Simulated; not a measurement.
# BClH₆Si₂: single points with varied inputs, part 2 of 2

Gaussian basis; the settings change from run to run. Earlier steps stand in the parts before.

**8. B3LYP/6-31G***

This run has finite nuclei, relativity set to scalar.

Input file in.yaml:

```yaml
crystal:
  periodic: [false, false, false]
  atoms:
    - {symbol: B, position_ang: [-1.141282, 1.447066, -0.624407]}
    - {symbol: Si, position_ang: [0.017941, -0.143611, -0.915971]}
    - {symbol: Si, position_ang: [0.855791, -0.799980, 1.182101]}
    - {symbol: Cl, position_ang: [-0.973122, -1.772140, -1.729525]}
    - {symbol: H, position_ang: [-2.333267, 1.394210, -0.644476]}
    - {symbol: H, position_ang: [-0.618493, 2.485169, -0.340003]}
    - {symbol: H, position_ang: [1.171312, 0.157645, -1.807666]}
    - {symbol: H, position_ang: [-0.268972, -1.091098, 2.109162]}
    - {symbol: H, position_ang: [1.686293, -2.021606, 1.019191]}
    - {symbol: H, position_ang: [1.686898, 0.293145, 1.754492]}
basis:
  gaussian: {orbitals: "6-31G*", nuclear_model: gaussian}
hamiltonian: {xc: {name: B3LYP}, pseudopotentials: {relativity: scalar}}
output: {forces: true}
```

Launch:

```sh
dft run in.yaml --threads 2 --pin off --events-out ev --progress --plain --max-ram 4352MiB
```

The log of the run:

```text
Functional definition: B3LYP
  name "B3LYP"
  cite "Stephens, Devlin, Chabalowski & Frisch, J. Phys. Chem. 98, 11623 (1994) doi:10.1021/j100096a001"
  cite "Becke, Phys. Rev. A 38, 3098 (1988) doi:10.1103/PhysRevA.38.3098"
  cite "Lee, Yang & Parr, Phys. Rev. B 37, 785 (1988) doi:10.1103/PhysRevB.37.785"
  cite "Vosko, Wilk & Nusair, Can. J. Phys. 58, 1200 (1980) doi:10.1139/p80-159"
  parameter a0 = 0.2
  parameter ax = 0.72
  parameter ac = 0.81
  exchange = (1 - a0 - ax)*slater_x + ax*b88_x + a0*exact_x
  correlation = (1 - ac)*vwn_rpa_c + ac*lyp_c
827 factors; integrals over basis functions are off by at most 6.6e-4 eV
mean field evaluation 1: about -29115.0043 eV, gradient 1.5e1 eV
mean field evaluation 2: about -29115.5177 eV, gradient 1.0e1 eV
mean field evaluation 4: about -29115.8318 eV, gradient 6.0e-1 eV
mean field evaluation 8: about -29115.9778 eV, gradient 1.9e-2 eV
mean field -29115.97781476 eV, -1069.9924491740 hartree, gradient 4.8e-5 eV, S^2 0.000000; 0 other end points of the search recorded, 0 dependent functions left out
the calculation of the forces begins
reference -29115.97809164 eV, -1069.9924593491 hartree; 28, 28 occupied and 56, 56 virtual orbitals, 827 factors
Total energy: -29115.97809164 eV, -1069.9924593491 hartree
Relativity: scalar
Atom 0 at    -1.141282     1.447066    -0.624407 Å, force    -0.098247     0.134581    -0.017562 eV/Å
Atom 1 at     0.017941    -0.143611    -0.915971 Å, force     0.267302     0.295630     0.139035 eV/Å
Atom 2 at     0.855791    -0.799980     1.182101 Å, force     0.050207    -0.034901     0.047669 eV/Å
Atom 3 at    -0.973122    -1.772140    -1.729525 Å, force    -0.253288    -0.408650    -0.248407 eV/Å
Atom 4 at    -2.333267     1.394210    -0.644476 Å, force     0.006369     0.024303     0.010796 eV/Å
Atom 5 at    -0.618493     2.485169    -0.340003 Å, force    -0.023040     0.002366     0.001225 eV/Å
Atom 6 at     1.171312     0.157645    -1.807666 Å, force     0.014311    -0.002374    -0.021605 eV/Å
Atom 7 at    -0.268972    -1.091098     2.109162 Å, force     0.010551    -0.005111     0.027202 eV/Å
Atom 8 at     1.686293    -2.021606     1.019191 Å, force     0.012096    -0.006094     0.033617 eV/Å
Atom 9 at     1.686898     0.293145     1.754492 Å, force     0.013739     0.000251     0.028032 eV/Å
Dipole moment:     0.133942     0.314995     0.166784 e Å
```

Wall time 2 s (2 threads of Arm Neoverse V2, shared host).

Largest force 0.541 eV/Å, dipole 1.83 D.

**9. PBEsol/cc-pVTZ-DK**

Set apart from the defaults: the search for lower states set to light.

in.yaml: that of step 8 with these lines changed.

```diff
@@ -14,4 +14,5 @@
 basis:
-  gaussian: {orbitals: "6-31G*", nuclear_model: gaussian}
-hamiltonian: {xc: {name: B3LYP}, pseudopotentials: {relativity: scalar}}
+  gaussian: {orbitals: cc-pVTZ-DK}
+hamiltonian: {xc: {name: PBEsol}}
+scf: {lower_state_search: light}
 output: {forces: true}
```

Launched as before.

The log of the run:

```text
Functional definition: PBEsol
  name "PBEsol"
  cite "Perdew et al., Phys. Rev. Lett. 100, 136406 (2008) doi:10.1103/PhysRevLett.100.136406"
  cite "Perdew, Burke & Ernzerhof, Phys. Rev. Lett. 77, 3865 (1996) doi:10.1103/PhysRevLett.77.3865"
  parent pbesol
  exchange = pbesol_x
  correlation = pbesol_c
1389 factors; their error is unknown
mean field evaluation 1: about -29055.4094 eV, gradient 2.7e1 eV
mean field evaluation 2: about -29055.6735 eV, gradient 2.5e1 eV
mean field evaluation 4: about -29057.9581 eV, gradient 2.1e0 eV
mean field evaluation 8: about -29057.9723 eV, gradient 3.9e-2 eV
mean field evaluation 16: about -29057.9037 eV, gradient 1.5e-4 eV
mean field -29057.90367706 eV, -1067.8582639775 hartree, gradient 5.5e-5 eV, S^2 0.000000; 0 other end points of the search recorded, 0 dependent functions left out
the calculation of the forces begins
reference -29057.90372644 eV, -1067.8582657922 hartree; 28, 28 occupied and 188, 188 virtual orbitals, 1389 factors
Total energy: -29057.90372644 eV, -1067.8582657922 hartree
Relativity: scalar
Atom 0 at    -1.141282     1.447066    -0.624407 Å, force     0.186969    -0.220913    -0.019903 eV/Å
Atom 1 at     0.017941    -0.143611    -0.915971 Å, force    -0.211826     0.233410     0.150710 eV/Å
Atom 2 at     0.855791    -0.799980     1.182101 Å, force    -0.068470     0.083955    -0.129386 eV/Å
Atom 3 at    -0.973122    -1.772140    -1.729525 Å, force    -0.103593    -0.226146    -0.095831 eV/Å
Atom 4 at    -2.333267     1.394210    -0.644476 Å, force    -0.234036    -0.026470    -0.006328 eV/Å
Atom 5 at    -0.618493     2.485169    -0.340003 Å, force     0.114436     0.192829     0.054486 eV/Å
Atom 6 at     1.171312     0.157645    -1.807666 Å, force     0.229052     0.040105    -0.137215 eV/Å
Atom 7 at    -0.268972    -1.091098     2.109162 Å, force    -0.173890    -0.046999     0.136933 eV/Å
Atom 8 at     1.686293    -2.021606     1.019191 Å, force     0.129450    -0.197594    -0.041201 eV/Å
Atom 9 at     1.686898     0.293145     1.754492 Å, force     0.131907     0.167823     0.087734 eV/Å
Dipole moment:     0.128539     0.209868     0.144122 e Å
```

It took 3.8 s on 2 threads of Arm Neoverse V2, shared host.

Largest force 0.349 eV/Å, dipole 1.37 D.

**10. r2SCANh/STO-3G**

Options: coordinates scaled by 1.05, relativity set to none, the search for lower states set to off.

Input file in.yaml:

```yaml
crystal:
  periodic: [false, false, false]
  atoms:
    - {symbol: B, position_ang: [-1.198346, 1.519419, -0.655627]}
    - {symbol: Si, position_ang: [0.018838, -0.150792, -0.961769]}
    - {symbol: Si, position_ang: [0.898581, -0.839979, 1.241206]}
    - {symbol: Cl, position_ang: [-1.021778, -1.860747, -1.816001]}
    - {symbol: H, position_ang: [-2.449931, 1.463920, -0.676700]}
    - {symbol: H, position_ang: [-0.649418, 2.609428, -0.357003]}
    - {symbol: H, position_ang: [1.229878, 0.165528, -1.898049]}
    - {symbol: H, position_ang: [-0.282421, -1.145652, 2.214620]}
    - {symbol: H, position_ang: [1.770608, -2.122687, 1.070150]}
    - {symbol: H, position_ang: [1.771243, 0.307803, 1.842217]}
basis:
  gaussian: {orbitals: STO-3G}
hamiltonian: {xc: {name: r2SCANh}, pseudopotentials: {relativity: none}}
scf: {lower_state_search: off}
output: {forces: true}
```

The command is unchanged.

The log of the run:

```text
Functional definition: r2SCANh
  name "r2SCANh"
  cite "Bursch, Neugebauer, Ehlert & Grimme, J. Chem. Phys. 156, 134105 (2022) doi:10.1063/5.0086040"
  cite "Furness, Kaplan, Ning, Perdew & Sun, J. Phys. Chem. Lett. 11, 8208 (2020) doi:10.1021/acs.jpclett.0c02405"
  cite "Furness, Kaplan, Ning, Perdew & Sun, J. Phys. Chem. Lett. 11, 9248 (2020) doi:10.1021/acs.jpclett.0c03077"
  parent r2scan
  parameter a = 0.1
  parameter k0 = 0.174
  parameter k1 = 0.065
  parameter a1 = 4.9479
  exchange = (1 - a)*r2scan_x(k0 = k0, k1 = k1, a1 = a1) + a*exact_x
  correlation = r2scan_c
these checks for a lower state are left out or cut short: stability, starts, cluster_reference, orbital_swaps, neighbouring_geometries, increment
428 factors; integrals over basis functions are off by at most 7.5e-5 eV
mean field evaluation 1: about -28720.1153 eV, gradient 2.3e1 eV
mean field evaluation 2: about -28720.2526 eV, gradient 2.3e1 eV
mean field evaluation 4: about -28722.4425 eV, gradient 6.1e-1 eV
mean field evaluation 8: about -28722.3807 eV, gradient 7.7e-3 eV
mean field -28722.38066919 eV, -1055.5280208639 hartree, gradient 3.6e-6 eV, S^2 0.000000; 0 other end points of the search recorded, 0 dependent functions left out
the calculation of the forces begins
reference -28722.38067588 eV, -1055.5280211095 hartree; 28, 28 occupied and 10, 10 virtual orbitals, 428 factors
Total energy: -28722.38067588 eV, -1055.5280211095 hartree
Atom 0 at    -1.198346     1.519419    -0.655627 Å, force    -0.025333     0.010650     0.009688 eV/Å
Atom 1 at     0.018838    -0.150792    -0.961769 Å, force     1.005526     0.778061     1.090262 eV/Å
Atom 2 at     0.898581    -0.839979     1.241206 Å, force    -0.051740    -0.120153    -0.118047 eV/Å
Atom 3 at    -1.021778    -1.860747    -1.816001 Å, force     0.534716     1.000140     0.382465 eV/Å
Atom 4 at    -2.449931     1.463920    -0.676700 Å, force     2.177111     0.075093     0.032369 eV/Å
Atom 5 at    -0.649418     2.609428    -0.357003 Å, force    -0.945726    -1.922414    -0.526464 eV/Å
Atom 6 at     1.229878     0.165528    -1.898049 Å, force    -1.870105    -0.527131     1.241036 eV/Å
Atom 7 at    -0.282421    -1.145652     2.214620 Å, force     1.872066     0.486890    -1.497708 eV/Å
Atom 8 at     1.770608    -2.122687     1.070150 Å, force    -1.334567     2.012795     0.329584 eV/Å
Atom 9 at     1.771243     0.307803     1.842217 Å, force    -1.361947    -1.793932    -0.943185 eV/Å
Dipole moment:     0.299527     0.476745     0.304041 e Å
Checks for a lower state left out: stability, starts, cluster_reference, orbital_swaps, neighbouring_geometries, increment
```

Run time: 1.1 s. Hardware: 2 threads of Arm Neoverse V2, shared host.

Largest force 2.446 eV/Å, dipole 3.07 D.

**11. All runs side by side**

| level | charge | multiplicity | geometry | functions | energy (eV) | time |
| --- | --- | --- | --- | --- | --- | --- |
| r2SCAN50/def2-TZVP | -1 | 2 | relaxed | 178 | -29051.075 | 9.5 s |
| CAM-B3LYP/def2-TZVP | 0 | 1 | relaxed | 178 | -29053.477 | 4.8 s |
| r2SCAN/aug-pcseg-2 | 0 | 1 | relaxed | 334 | -29050.902 | 14 s |
| wB97X-V/STO-3G | 0 | 1 | relaxed | 38 | -28776.253 | 3.7 s |
| HSE06/aug-cc-pVTZ | 0 | 1 | shaken | 334 | -29101.824 | 18 s |
| wB97X-V/cc-pVDZ | 0 | 1 | relaxed | 98 | -29047.535 | 8.5 s |
| B3LYP/6-31G* | 0 | 1 | relaxed | 84 | -29115.978 | 2 s |
| PBEsol/cc-pVTZ-DK | 0 | 1 | relaxed | 216 | -29057.904 | 3.8 s |
| r2SCANh/STO-3G | 0 | 1 | scaled | 38 | -28722.381 | 1.1 s |

**12. Outcome**

What follows sums up all 2 parts.

```
                                         quantity                    value
                                             runs                        9
                                         quickest    r2SCANh/STO-3G, 1.1 s
                                          slowest  HSE06/aug-cc-pVTZ, 18 s
spread of total energies, same state and geometry                 339.7 eV
                  dipole, same state and geometry           1.37 to 2.94 D
```

In words: Run time spans a factor of 16, from r2SCANh/STO-3G to HSE06/aug-cc-pVTZ. The jobs differ in tasks and options as well as level. The totals spread over 340 eV; they can't be compared across methods or bases. Some of these runs are scalar-relativistic and others not, which shifts the totals of all-electron atoms past neon by eV; core potentials, where a basis has them, take the core out of the total altogether. At the PBE0-D4/def2-TZVP geometry and in the same state, runs without warnings or point charges leave forces up to 2.36 eV/Å (wB97X-V/STO-3G), against 9.3 eV/Å where the atoms were moved. At that geometry and state the dipole changes by 115 % between the lowest and highest value.
